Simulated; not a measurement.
# C₃H₈Te: a spread of methods and bases

How do the results and run time of C₃H₈Te respond when the settings are drawn wide?

Computed with an electronic-structure code, Gaussian basis. Level: the settings change from run to run.

**1. The molecule**

The structure was relaxed beforehand with PBE0-D4 in a triple-zeta def2 set. Te takes a core potential in def2 sets; no spin-orbit term is included.

SMILES `CC(C)[TeH]`, 12 atoms, charge 0, spin multiplicity 1.

Atoms are counted from 1 here; the program's logs count them from 0.

Bond lengths: C1–C2 1.516 Å, C1–H5 1.092 Å, C1–H6 1.094 Å, C1–H7 1.095 Å, C2–C3 1.513 Å, C2–Te4 2.171 Å, C2–H8 1.091 Å, C3–H9 1.093 Å, C3–H10 1.091 Å, C3–H11 1.097 Å, Te4–H12 1.659 Å. Angles: C2–C1–H5 112.2°, C2–C1–H6 111.3°, C2–C1–H7 109.8°, H5–C1–H6 108.2°, H5–C1–H7 107.8°, H6–C1–H7 107.5°, C1–C2–C3 112.6°, C1–C2–Te4 107.5°, C1–C2–H8 109.7°, C3–C2–Te4 111.6°, C3–C2–H8 110.4°, Te4–C2–H8 104.6°, C2–C3–H9 111.1°, C2–C3–H10 112.0°, C2–C3–H11 109.8°, H9–C3–H10 107.9°, H9–C3–H11 108.0°, H10–C3–H11 107.8° and more.

As a file:

| atom | x (Å) | y (Å) | z (Å) |
| --- | --- | --- | --- |
| C1 | -0.0178 | 0.7840 | -1.2357 |
| C2 | 0.0621 | -0.3366 | -0.2172 |
| C3 | 0.5967 | 0.1302 | 1.1195 |
| Te4 | -1.9246 | -1.1924 | -0.0307 |
| H5 | -0.3769 | 0.4341 | -2.2060 |
| H6 | -0.6804 | 1.5841 | -0.8937 |
| H7 | 0.9751 | 1.2207 | -1.3845 |
| H8 | 0.6764 | -1.1485 | -0.6099 |
| H9 | -0.0398 | 0.9087 | 1.5469 |
| H10 | 0.6613 | -0.6852 | 1.8418 |
| H11 | 1.6031 | 0.5467 | 0.9919 |
| H12 | -1.4583 | -2.3009 | 1.1116 |

**2. RPBE/STO-3G**

Input file in.yaml:

```yaml
crystal:
  periodic: [false, false, false]
  atoms:
    - {symbol: C, position_ang: [-0.017773, 0.784036, -1.235738]}
    - {symbol: C, position_ang: [0.062144, -0.336643, -0.217212]}
    - {symbol: C, position_ang: [0.596681, 0.130225, 1.119478]}
    - {symbol: Te, position_ang: [-1.924626, -1.192401, -0.030685]}
    - {symbol: H, position_ang: [-0.376942, 0.434085, -2.205958]}
    - {symbol: H, position_ang: [-0.680377, 1.584139, -0.893740]}
    - {symbol: H, position_ang: [0.975136, 1.220673, -1.384495]}
    - {symbol: H, position_ang: [0.676399, -1.148480, -0.609861]}
    - {symbol: H, position_ang: [-0.039755, 0.908696, 1.546936]}
    - {symbol: H, position_ang: [0.661313, -0.685177, 1.841841]}
    - {symbol: H, position_ang: [1.603128, 0.546736, 0.991854]}
    - {symbol: H, position_ang: [-1.458328, -2.300890, 1.111578]}
basis:
  gaussian: {orbitals: STO-3G}
hamiltonian: {xc: {name: RPBE}}
output: {forces: true}
```

On the command line:

```bash
$ dft run in.yaml --threads 4 --pin off --events-out ev --progress --plain --max-ram 10444MiB
```

Log:

```text
Functional definition: RPBE
  name "RPBE"
  cite "Hammer, Hansen & Nørskov, Phys. Rev. B 59, 7413 (1999) doi:10.1103/PhysRevB.59.7413"
  cite "Perdew, Burke & Ernzerhof, Phys. Rev. Lett. 77, 3865 (1996) doi:10.1103/PhysRevLett.77.3865"
  parameter kappa = 0.804
  parameter beta = 0.06672455060314922
  exchange = rpbe_x(kappa = kappa, mu = beta*pi^2/3)
  correlation = pbe_c(beta = beta)
615 factors; integrals over basis functions are off by at most 3.5e-5 eV
mean field evaluation 1: about -181410.7298 eV, gradient 7.4e0 eV
mean field evaluation 2: about -181410.5075 eV, gradient 1.1e1 eV
mean field evaluation 4: about -181410.9150 eV, gradient 3.4e-1 eV
mean field evaluation 8: about -181410.8040 eV, gradient 3.5e-3 eV
mean field -181410.80400730 eV, -6666.7240826088 hartree, gradient 3.1e-5 eV, S^2 0.000000; 0 other end points of the search recorded, 0 dependent functions left out
the calculation of the forces begins
reference -181410.80403190 eV, -6666.7240835127 hartree; 39, 39 occupied and 11, 11 virtual orbitals, 615 factors
Total energy: -181410.80403190 eV, -6666.7240835127 hartree
Atom 0 at    -0.017773     0.784036    -1.235738 Å, force     0.304045     0.836300    -0.598940 eV/Å
Atom 1 at     0.062144    -0.336643    -0.217212 Å, force    -0.959110    -1.043321    -0.159393 eV/Å
Atom 2 at     0.596681     0.130225     1.119478 Å, force     0.549960     0.401449     0.747012 eV/Å
Atom 3 at    -1.924626    -1.192401    -0.030685 Å, force    -0.934085    -0.329517     0.014718 eV/Å
Atom 4 at    -0.376942     0.434085    -2.205958 Å, force    -0.218248    -0.237491    -0.542515 eV/Å
Atom 5 at    -0.680377     1.584139    -0.893740 Å, force    -0.363883     0.427324     0.164797 eV/Å
Atom 6 at     0.975136     1.220673    -1.384495 Å, force     0.559591     0.287454    -0.134437 eV/Å
Atom 7 at     0.676399    -1.148480    -0.609861 Å, force     0.688205    -0.447373    -0.282120 eV/Å
Atom 8 at    -0.039755     0.908696     1.546936 Å, force    -0.329813     0.469050     0.259213 eV/Å
Atom 9 at     0.661313    -0.685177     1.841841 Å, force     0.065176    -0.524455     0.441531 eV/Å
Atom 10 at     1.603128     0.546736     0.991854 Å, force     0.538325     0.234389     0.001653 eV/Å
Atom 11 at    -1.458328    -2.300890     1.111578 Å, force     0.099837    -0.073810     0.088481 eV/Å
Dipole moment:     0.349518    -0.000032     0.112450 e Å
```

It took 0.85 s on 4 threads of Arm Neoverse V1, shared host.

Largest force 1.426 eV/Å, dipole 1.76 D.

**3. PBE0/def2-mTZVP**

Set apart from the defaults: atoms shaken by 0.03 Å, finite nuclei, D4 dispersion, relativity set to scalar.

Input file in.yaml:

```yaml
crystal:
  periodic: [false, false, false]
  atoms:
    - {symbol: C, position_ang: [-0.008203, 0.800313, -1.187430]}
    - {symbol: C, position_ang: [0.077351, -0.340052, -0.210576]}
    - {symbol: C, position_ang: [0.543030, 0.081892, 1.157873]}
    - {symbol: Te, position_ang: [-1.902786, -1.144114, -0.068594]}
    - {symbol: H, position_ang: [-0.430556, 0.468129, -2.204445]}
    - {symbol: H, position_ang: [-0.633766, 1.596499, -0.887194]}
    - {symbol: H, position_ang: [1.021441, 1.214562, -1.354446]}
    - {symbol: H, position_ang: [0.689331, -1.172333, -0.623905]}
    - {symbol: H, position_ang: [-0.002051, 0.902416, 1.528907]}
    - {symbol: H, position_ang: [0.687322, -0.715784, 1.904991]}
    - {symbol: H, position_ang: [1.641666, 0.596365, 0.973474]}
    - {symbol: H, position_ang: [-1.431675, -2.349783, 1.101408]}
basis:
  gaussian: {orbitals: def2-mTZVP, nuclear_model: gaussian}
hamiltonian: {xc: {name: PBE0}, dispersion: d4, pseudopotentials: {relativity: scalar}}
output: {forces: true}
```

The command is unchanged.

Log:

```text
Functional definition: PBE0
  name "PBE0"
  cite "Adamo & Barone, J. Chem. Phys. 110, 6158 (1999) doi:10.1063/1.478522"
  cite "Perdew, Burke & Ernzerhof, Phys. Rev. Lett. 77, 3865 (1996) doi:10.1103/PhysRevLett.77.3865"
  parent pbe
  parameter a = 0.25
  parameter kappa = 0.804
  parameter beta = 0.06672455060314922
  exchange = (1 - a)*pbe_x(kappa = kappa, mu = beta*pi^2/3) + a*exact_x
  correlation = pbe_c(beta = beta)
1237 factors; integrals over basis functions are off by at most 1.0e-3 eV
mean field evaluation 1: about -10522.2740 eV, gradient 6.4e1 eV
mean field evaluation 2: about -10510.1501 eV, gradient 9.0e1 eV
mean field evaluation 4: about -10532.1610 eV, gradient 5.8e0 eV
mean field evaluation 8: about -10532.4176 eV, gradient 1.3e-1 eV
mean field evaluation 16: about -10532.4177 eV, gradient 4.9e-5 eV
mean field -10532.41769145 eV, -387.0592110315 hartree, gradient 4.8e-5 eV, S^2 0.000000; 0 other end points of the search recorded, 0 dependent functions left out
the calculation of the forces begins
reference -10532.41772538 eV, -387.0592122785 hartree; 25, 25 occupied and 92, 92 virtual orbitals, 1237 factors
Total energy: -10532.64327624 eV, -387.0675011198 hartree
Relativity: scalar
Atom 0 at    -0.008203     0.800313    -1.187430 Å, force     1.103927    -0.897416    -2.263800 eV/Å
Atom 1 at     0.077351    -0.340052    -0.210576 Å, force     0.078753    -0.750550     0.126801 eV/Å
Atom 2 at     0.543030     0.081892     1.157873 Å, force     4.085342     0.578931    -1.139203 eV/Å
Atom 3 at    -1.902786    -1.144114    -0.068594 Å, force    -0.384055    -1.084439     0.709471 eV/Å
Atom 4 at    -0.430556     0.468129    -2.204445 Å, force     0.804939     0.338892     1.337344 eV/Å
Atom 5 at    -0.633766     1.596499    -0.887194 Å, force    -0.725438     0.952126     0.723268 eV/Å
Atom 6 at     1.021441     1.214562    -1.354446 Å, force    -0.806432    -0.240021    -0.008577 eV/Å
Atom 7 at     0.689331    -1.172333    -0.623905 Å, force    -0.272399     0.663610     0.286127 eV/Å
Atom 8 at    -0.002051     0.902416     1.528907 Å, force    -1.095775     0.767966     0.702325 eV/Å
Atom 9 at     0.687322    -0.715784     1.904991 Å, force    -0.269252     0.316596    -0.391185 eV/Å
Atom 10 at     1.641666     0.596365     0.973474 Å, force    -2.201838    -1.335307     0.591194 eV/Å
Atom 11 at    -1.431675    -2.349783     1.101408 Å, force    -0.317773     0.689614    -0.673765 eV/Å
Dipole moment:     0.270536     0.146283    -0.015930 e Å
```

Wall time 2.2 s (4 threads of Arm Neoverse V1, shared host); peak memory 0.26 GiB.

Largest force 4.281 eV/Å, dipole 1.48 D.

**4. CAM-B3LYP/def2-SVP**

Options: atoms shaken by 0.08 Å, finite nuclei, D3(BJ) with three-body dispersion, the search for lower states set to off.

Input file in.yaml:

```yaml
crystal:
  periodic: [false, false, false]
  atoms:
    - {symbol: C, position_ang: [-0.023372, 0.833665, -1.256099]}
    - {symbol: C, position_ang: [0.124526, -0.301857, -0.260273]}
    - {symbol: C, position_ang: [0.552644, 0.062202, 1.198323]}
    - {symbol: Te, position_ang: [-1.866975, -1.061063, -0.023360]}
    - {symbol: H, position_ang: [-0.414369, 0.398121, -2.118755]}
    - {symbol: H, position_ang: [-0.584100, 1.545568, -0.864982]}
    - {symbol: H, position_ang: [1.023278, 1.241616, -1.250240]}
    - {symbol: H, position_ang: [0.583194, -1.039279, -0.674004]}
    - {symbol: H, position_ang: [-0.091462, 0.935916, 1.589488]}
    - {symbol: H, position_ang: [0.687440, -0.682867, 1.871515]}
    - {symbol: H, position_ang: [1.474993, 0.555688, 0.894179]}
    - {symbol: H, position_ang: [-1.548869, -2.419599, 1.157152]}
basis:
  gaussian: {orbitals: def2-SVP, nuclear_model: gaussian}
hamiltonian: {xc: {name: CAM-B3LYP}, dispersion: d3bjatm}
scf: {lower_state_search: off}
output: {forces: true}
```

The command is unchanged.

Log:

```text
Functional definition: CAM-B3LYP
  name "CAM-B3LYP"
  cite "Yanai, Tew & Handy, Chem. Phys. Lett. 393, 51 (2004) doi:10.1016/j.cplett.2004.06.011"
  cite "Iikura, Tsuneda, Yanai & Hirao, J. Chem. Phys. 115, 3540 (2001) doi:10.1063/1.1383587"
  cite "Becke, Phys. Rev. A 38, 3098 (1988) doi:10.1103/PhysRevA.38.3098"
  cite "Lee, Yang & Parr, Phys. Rev. B 37, 785 (1988) doi:10.1103/PhysRevB.37.785"
  cite "Vosko, Wilk & Nusair, Can. J. Phys. 58, 1200 (1980) doi:10.1139/p80-159"
  parameter alpha = 0.19
  parameter beta = 0.46
  parameter omega = 0.33/bohr
  parameter ac = 0.81
  # Exact exchange under (alpha + beta erf(omega r))/r, Becke's under what is left of 1/r.
  exchange = (1 - alpha - beta)*b88_x + beta*b88_x_sr(omega) + alpha*exact_x + beta*exact_x_lr(omega)
  correlation = (1 - ac)*vwn5_c + ac*lyp_c
these checks for a lower state are left out or cut short: stability, starts, cluster_reference, orbital_swaps, neighbouring_geometries, increment
1182 factors; integrals over basis functions are off by at most 1.3e-3 eV
332 factors; integrals over basis functions are off by at most 1.1e-5 eV
mean field evaluation 1: about -10523.0647 eV, gradient 4.4e1 eV
mean field evaluation 2: about -10523.4146 eV, gradient 4.2e1 eV
mean field evaluation 4: about -10527.9534 eV, gradient 1.9e0 eV
mean field evaluation 8: about -10528.1495 eV, gradient 7.8e-2 eV
mean field evaluation 16: about -10528.1495 eV, gradient 5.4e-5 eV
mean field -10528.14953781 eV, -386.9023592785 hartree, gradient 4.1e-6 eV, S^2 0.000000; 0 other end points of the search recorded, 0 dependent functions left out
the calculation of the forces begins
reference -10528.14965471 eV, -386.9023635743 hartree; 25, 25 occupied and 83, 83 virtual orbitals, 1182 factors
Total energy: -10528.38280305 eV, -386.9109316178 hartree
Atom 0 at    -0.023372     0.833665    -1.256099 Å, force     4.956911    -2.832331     1.490377 eV/Å
Atom 1 at     0.124526    -0.301857    -0.260273 Å, force    -4.853665     4.035757     4.607735 eV/Å
Atom 2 at     0.552644     0.062202     1.198323 Å, force    -0.487519     4.928612    -4.455315 eV/Å
Atom 3 at    -1.866975    -1.061063    -0.023360 Å, force    -1.155238    -2.047353     0.914954 eV/Å
Atom 4 at    -0.414369     0.398121    -2.118755 Å, force    -0.359113    -0.205089    -2.264692 eV/Å
Atom 5 at    -0.584100     1.545568    -0.864982 Å, force    -3.256252     3.803911     1.712514 eV/Å
Atom 6 at     1.023278     1.241616    -1.250240 Å, force    -0.625888     0.002406    -1.113221 eV/Å
Atom 7 at     0.583194    -1.039279    -0.674004 Å, force     3.820054    -5.126536    -2.532666 eV/Å
Atom 8 at    -0.091462     0.935916     1.589488 Å, force     0.637060    -1.526982    -0.356235 eV/Å
Atom 9 at     0.687440    -0.682867     1.871515 Å, force     0.361885    -2.734947     2.193798 eV/Å
Atom 10 at     1.474993     0.555688     0.894179 Å, force     1.104666     0.187027     1.071643 eV/Å
Atom 11 at    -1.548869    -2.419599     1.157152 Å, force    -0.142902     1.515525    -1.268893 eV/Å
Dipole moment:     0.351586     0.167326    -0.018383 e Å
Checks for a lower state left out: stability, starts, cluster_reference, orbital_swaps, neighbouring_geometries, increment
```

Wall time 1.6 s (4 threads of Arm Neoverse V1, shared host).

Largest force 7.815 eV/Å, dipole 1.87 D.

**5. revPBE/def2-TZVPP**

Options: unrestricted orbitals, atoms shaken by 0.15 Å, a grid of angular degree 11, D3(BJ) with three-body dispersion, the search for lower states set to off.

Input file in.yaml:

```yaml
crystal:
  periodic: [false, false, false]
  atoms:
    - {symbol: C, position_ang: [-0.179586, 1.000453, -1.298773]}
    - {symbol: C, position_ang: [-0.110597, -0.181027, 0.124686]}
    - {symbol: C, position_ang: [0.553871, 0.608769, 1.198773]}
    - {symbol: Te, position_ang: [-1.635583, -1.485838, 0.051402]}
    - {symbol: H, position_ang: [-0.299689, 0.436242, -1.945799]}
    - {symbol: H, position_ang: [-0.636008, 1.429839, -0.568192]}
    - {symbol: H, position_ang: [1.169014, 1.128314, -1.363116]}
    - {symbol: H, position_ang: [0.607260, -1.229245, -0.732297]}
    - {symbol: H, position_ang: [0.052790, 0.695221, 1.558455]}
    - {symbol: H, position_ang: [0.661636, -0.571791, 1.734615]}
    - {symbol: H, position_ang: [1.525923, 0.487936, 0.986072]}
    - {symbol: H, position_ang: [-1.424501, -2.422951, 1.058851]}
basis:
  gaussian: {orbitals: def2-TZVPP, final_grid: {core_spheres: 5, valence_spheres: 4, degree: 11}}
magnetization: {spin_polarized: true, initial_magnetization: 0}
hamiltonian: {xc: {name: revPBE}, dispersion: d3bjatm}
scf: {lower_state_search: off}
output: {forces: true}
```

Launched as before.

Log:

```text
Functional definition: revPBE
  name "revPBE"
  cite "Zhang & Yang, Phys. Rev. Lett. 80, 890 (1998) doi:10.1103/PhysRevLett.80.890"
  cite "Perdew, Burke & Ernzerhof, Phys. Rev. Lett. 77, 3865 (1996) doi:10.1103/PhysRevLett.77.3865"
  parameter kappa = 1.245
  parameter beta = 0.06672455060314922
  exchange = pbe_x(kappa = kappa, mu = beta*pi^2/3)
  correlation = pbe_c(beta = beta)
these checks for a lower state are left out or cut short: stability, starts, cluster_reference, orbital_swaps, neighbouring_geometries, increment
1398 factors; their error is unknown
mean field evaluation 1: about -10489.9804 eV, gradient 7.3e1 eV
mean field evaluation 2: about -10372.2102 eV, gradient 1.4e2 eV
mean field evaluation 4: about -10510.7057 eV, gradient 3.1e1 eV
mean field evaluation 8: about -10515.1253 eV, gradient 4.0e-1 eV
mean field evaluation 16: about -10514.9986 eV, gradient 4.8e-3 eV
mean field evaluation 32: about -10514.9986 eV, gradient 4.6e-6 eV
mean field -10514.99857195 eV, -386.4190701970 hartree, gradient 4.6e-6 eV, S^2 0.000000; 0 other end points of the search recorded, 0 dependent functions left out
the calculation of the forces begins
reference -10514.99861797 eV, -386.4190718882 hartree; 25, 25 occupied and 230, 230 virtual orbitals, 1398 factors
Total energy: -10515.79498908 eV, -386.4483379868 hartree
Atom 0 at    -0.179586     1.000453    -1.298773 Å, force     9.898148     3.900376     9.114662 eV/Å
Atom 1 at    -0.110597    -0.181027     0.124686 Å, force     4.186866    -1.135551    -7.285260 eV/Å
Atom 2 at     0.553871     0.608769     1.198773 Å, force    56.751002   -19.790825   -42.142856 eV/Å
Atom 3 at    -1.635583    -1.485838     0.051402 Å, force    -5.058991     4.485876    -5.952737 eV/Å
Atom 4 at    -0.299689     0.436242    -1.945799 Å, force    -3.696148    -8.755089   -11.463218 eV/Å
Atom 5 at    -0.636008     1.429839    -0.568192 Å, force    -3.629502     4.721815     2.728203 eV/Å
Atom 6 at     1.169014     1.128314    -1.363116 Å, force    -3.902964     0.278602     0.498178 eV/Å
Atom 7 at     0.607260    -1.229245    -0.732297 Å, force    -0.213803     2.855865     2.712240 eV/Å
Atom 8 at     0.052790     0.695221     1.558455 Å, force   -59.735102    14.543616    45.622540 eV/Å
Atom 9 at     0.661636    -0.571791     1.734615 Å, force     0.245404     2.325863     0.145109 eV/Å
Atom 10 at     1.525923     0.487936     0.986072 Å, force     3.443946     2.078064    -0.240414 eV/Å
Atom 11 at    -1.424501    -2.422951     1.058851 Å, force     1.711145    -5.508612     6.263552 eV/Å
Dipole moment:     0.323520    -0.038935     0.172045 e Å
Checks for a lower state left out: stability, starts, cluster_reference, orbital_swaps, neighbouring_geometries, increment
```

It took 2.7 s on 4 threads of Arm Neoverse V1, shared host; peak memory 0.35 GiB.

Largest force 76.559 eV/Å, dipole 1.77 D, ⟨S²⟩ 0.000.

**6. r2SCANh/def2-mTZVP**

Set apart from the defaults: multiplicity 3, D4 dispersion.

Input file in.yaml:

```yaml
crystal:
  periodic: [false, false, false]
  atoms:
    - {symbol: C, position_ang: [-0.017773, 0.784036, -1.235738]}
    - {symbol: C, position_ang: [0.062144, -0.336643, -0.217212]}
    - {symbol: C, position_ang: [0.596681, 0.130225, 1.119478]}
    - {symbol: Te, position_ang: [-1.924626, -1.192401, -0.030685]}
    - {symbol: H, position_ang: [-0.376942, 0.434085, -2.205958]}
    - {symbol: H, position_ang: [-0.680377, 1.584139, -0.893740]}
    - {symbol: H, position_ang: [0.975136, 1.220673, -1.384495]}
    - {symbol: H, position_ang: [0.676399, -1.148480, -0.609861]}
    - {symbol: H, position_ang: [-0.039755, 0.908696, 1.546936]}
    - {symbol: H, position_ang: [0.661313, -0.685177, 1.841841]}
    - {symbol: H, position_ang: [1.603128, 0.546736, 0.991854]}
    - {symbol: H, position_ang: [-1.458328, -2.300890, 1.111578]}
basis:
  gaussian: {orbitals: def2-mTZVP}
magnetization: {spin_polarized: true, initial_magnetization: 2}
hamiltonian: {xc: {name: r2SCANh}, dispersion: d4}
output: {forces: true}
```

The command is unchanged.

Log:

```text
Functional definition: r2SCANh
  name "r2SCANh"
  cite "Bursch, Neugebauer, Ehlert & Grimme, J. Chem. Phys. 156, 134105 (2022) doi:10.1063/5.0086040"
  cite "Furness, Kaplan, Ning, Perdew & Sun, J. Phys. Chem. Lett. 11, 8208 (2020) doi:10.1021/acs.jpclett.0c02405"
  cite "Furness, Kaplan, Ning, Perdew & Sun, J. Phys. Chem. Lett. 11, 9248 (2020) doi:10.1021/acs.jpclett.0c03077"
  parent r2scan
  parameter a = 0.1
  parameter k0 = 0.174
  parameter k1 = 0.065
  parameter a1 = 4.9479
  exchange = (1 - a)*r2scan_x(k0 = k0, k1 = k1, a1 = a1) + a*exact_x
  correlation = r2scan_c
1237 factors; integrals over basis functions are off by at most 1.0e-3 eV
mean field evaluation 1: about -10518.4326 eV, gradient 5.3e1 eV
mean field evaluation 2: about -10469.2869 eV, gradient 9.6e1 eV
mean field evaluation 4: about -10531.9619 eV, gradient 8.3e0 eV
mean field evaluation 8: about -10532.3572 eV, gradient 7.1e-1 eV
mean field evaluation 16: about -10532.3604 eV, gradient 4.7e-3 eV
mean field evaluation 32: about -10532.3421 eV, gradient 1.1e0 eV
mean field -10532.36042690 eV, -387.0571065981 hartree, gradient 3.1e-5 eV, S^2 2.006650; 3 other end points of the search recorded, 0 dependent functions left out
the calculation of the forces begins
reference -10532.36044185 eV, -387.0571071477 hartree; 26, 24 occupied and 91, 93 virtual orbitals, 1237 factors
Total energy: -10532.42850513 eV, -387.0596084269 hartree
Atom 0 at    -0.017773     0.784036    -1.235738 Å, force     0.046594    -0.119449     0.088305 eV/Å
Atom 1 at     0.062144    -0.336643    -0.217212 Å, force     1.788027     0.443444     0.219010 eV/Å
Atom 2 at     0.596681     0.130225     1.119478 Å, force     0.180877    -0.062622    -0.059041 eV/Å
Atom 3 at    -1.924626    -1.192401    -0.030685 Å, force    -3.511860     0.598940    -1.553155 eV/Å
Atom 4 at    -0.376942     0.434085    -2.205958 Å, force    -0.061548     0.033519     0.014521 eV/Å
Atom 5 at    -0.680377     1.584139    -0.893740 Å, force    -0.035978    -0.016819    -0.042468 eV/Å
Atom 6 at     0.975136     1.220673    -1.384495 Å, force    -0.044080    -0.025241     0.003382 eV/Å
Atom 7 at     0.676399    -1.148480    -0.609861 Å, force     0.170801    -0.171980    -0.001032 eV/Å
Atom 8 at    -0.039755     0.908696     1.546936 Å, force     0.014490     0.081163     0.014335 eV/Å
Atom 9 at     0.661313    -0.685177     1.841841 Å, force     0.004404    -0.054464     0.043332 eV/Å
Atom 10 at     1.603128     0.546736     0.991854 Å, force    -0.080783     0.023296     0.155207 eV/Å
Atom 11 at    -1.458328    -2.300890     1.111578 Å, force     1.529055    -0.729788     1.117604 eV/Å
Dipole moment:     0.270224     0.089222    -0.018157 e Å
```

Wall time 8 s (4 threads of Arm Neoverse V1, shared host); peak memory 0.42 GiB.

Largest force 3.886 eV/Å, dipole 1.37 D, ⟨S²⟩ 2.007.

(Part 1 of 2 ends here.)
